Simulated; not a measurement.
# Excited configurations of Rb⁺

How tightly is the outer electron of Rb⁺ held in higher orbitals? Ground state, ion and excited configurations are run in turn.

Method: scalar-relativistic Kohn-Sham, r2SCAN, spin-polarised, spherical densities, finite nucleus; open shells are filled with parallel spins first. Code: a radial shooting solver on a logarithmic mesh, Libxc functionals.

3 further runs of the same task are left out: 3 that didn't finish.

## Step 1: Starting point

```
element            : rubidium (Z = 37)
charge             : +1
electrons          : 36
configuration      : [Kr]
nuclear rms radius : 4.2036 fm
```

Outer shells as boxes (Hund's rule):

Rb⁺
```
[Ar] core
3d [↑↓][↑↓][↑↓][↑↓][↑↓]
4s [↑↓]
4p [↑↓][↑↓][↑↓]
```

## Step 2: Ground configuration: [Kr]

Settings of this run:

```text
Z 37
configuration [Kr]
relativity scalar-relativistic
functional r2scan,r2scan
spin polarised
nucleus finite rms 4.2036 fm
c 137.035999084
```

## Step 3: The ion: [Ar] 3d10 4s2 4p5

Settings, as their differences from step 2:

```diff
@@ -1,3 +1,3 @@
 Z 37
-configuration [Kr]
+configuration [Ar] 3d10 4s2 4p5
 relativity scalar-relativistic
```

## Step 4: Outer electron in 4d: [Ar] 3d10 4s2 4p5 4d1

Settings, as their differences from step 3:

```diff
@@ -1,3 +1,3 @@
 Z 37
-configuration [Ar] 3d10 4s2 4p5
+configuration [Ar] 3d10 4s2 4p5 4d1
 relativity scalar-relativistic
```

## Step 5: Outer electron in 5s: [Ar] 3d10 4s2 4p5 5s1

Settings of this run:

```text
Z 37
configuration [Ar] 3d10 4s2 4p5 5s1
relativity scalar-relativistic
functional r2scan,r2scan
spin polarised
nucleus finite rms 4.2036 fm
c 137.035999084
```

## Step 6: Outer electron in 5p: [Ar] 3d10 4s2 4p5 5p1

Settings of this run:

```text
Z 37
configuration [Ar] 3d10 4s2 4p5 5p1
relativity scalar-relativistic
functional r2scan,r2scan
spin polarised
nucleus finite rms 4.2036 fm
c 137.035999084
```

## Step 7: Outer electron in 5f: [Ar] 3d10 4s2 4p5 5f1

Settings of this run:

```text
Z 37
configuration [Ar] 3d10 4s2 4p5 5f1
relativity scalar-relativistic
functional r2scan,r2scan
spin polarised
nucleus finite rms 4.2036 fm
c 137.035999084
```

## Step 8: Outer electron in 6s: [Ar] 3d10 4s2 4p5 6s1

Settings of this run:

```text
Z 37
configuration [Ar] 3d10 4s2 4p5 6s1
relativity scalar-relativistic
functional r2scan,r2scan
spin polarised
nucleus finite rms 4.2036 fm
c 137.035999084
```

## Step 9: Outer electron in 6p: [Ar] 3d10 4s2 4p5 6p1

Settings of this run:

```text
Z 37
configuration [Ar] 3d10 4s2 4p5 6p1
relativity scalar-relativistic
functional r2scan,r2scan
spin polarised
nucleus finite rms 4.2036 fm
c 137.035999084
```

## Step 10: Outer electron in 6d: [Ar] 3d10 4s2 4p5 6d1

Settings of this run:

```text
Z 37
configuration [Ar] 3d10 4s2 4p5 6d1
relativity scalar-relativistic
functional r2scan,r2scan
spin polarised
nucleus finite rms 4.2036 fm
c 137.035999084
```

## Step 11: Outer electron in 7s: [Ar] 3d10 4s2 4p5 7s1

Settings of this run:

```text
Z 37
configuration [Ar] 3d10 4s2 4p5 7s1
relativity scalar-relativistic
functional r2scan,r2scan
spin polarised
nucleus finite rms 4.2036 fm
c 137.035999084
```

What does the calculation give? Wanted: for each run, outer orbital; excitation; binding; n*; quantum defect; <r>.

The runs gave:

| outer orbital | excitation (eV) | binding (eV) | n* | quantum defect | <r> (bohr) |
| --- | --- | --- | --- | --- | --- |
| 4d | 18.997 | 8.814 | 2.485 | 1.515 | 3.116 |
| 5s | 17.265 | 10.547 | 2.272 | 2.728 | 4.031 |
| 5p | 20.110 | 7.701 | 2.658 | 2.342 | 5.027 |
| 5f | 25.548 | 2.264 | 4.903 | 0.097 | 15.32 |
| 6s | 22.691 | 5.121 | 3.260 | 2.740 | 8.162 |
| 6p | 23.714 | 4.098 | 3.644 | 2.356 | 9.783 |
| 6d | 25.043 | 2.769 | 4.434 | 1.566 | 13.71 |
| 7s | 24.772 | 3.039 | 4.232 | 2.768 | 13.72 |

What this shows: Binding is E(ion) − E, and n* = 2/√(2·binding) in atomic units. The Δ-SCF energy to the ion that was run is 27.812 eV (NIST's first ionisation energy, to the ion's ground state: 27.290 eV, measured). Mean quantum defects: d 1.54, s 2.75, p 2.35, f 0.10. They fall with l, since high-l orbitals stay out of the core. Self-interaction in the functional shifts them, so they are the method's values and not measured ones. Open shells are spherical and high-spin; term and fine-structure splittings are not resolved.

**Sources of the measured values.**

From NIST: ionisation energy of Rb⁺ 27.2895 eV.

Cost: 10 timed runs behind this took 0.15 to 0.51 s of wall time each (median 0.22 s), on one thread (processor not recorded).
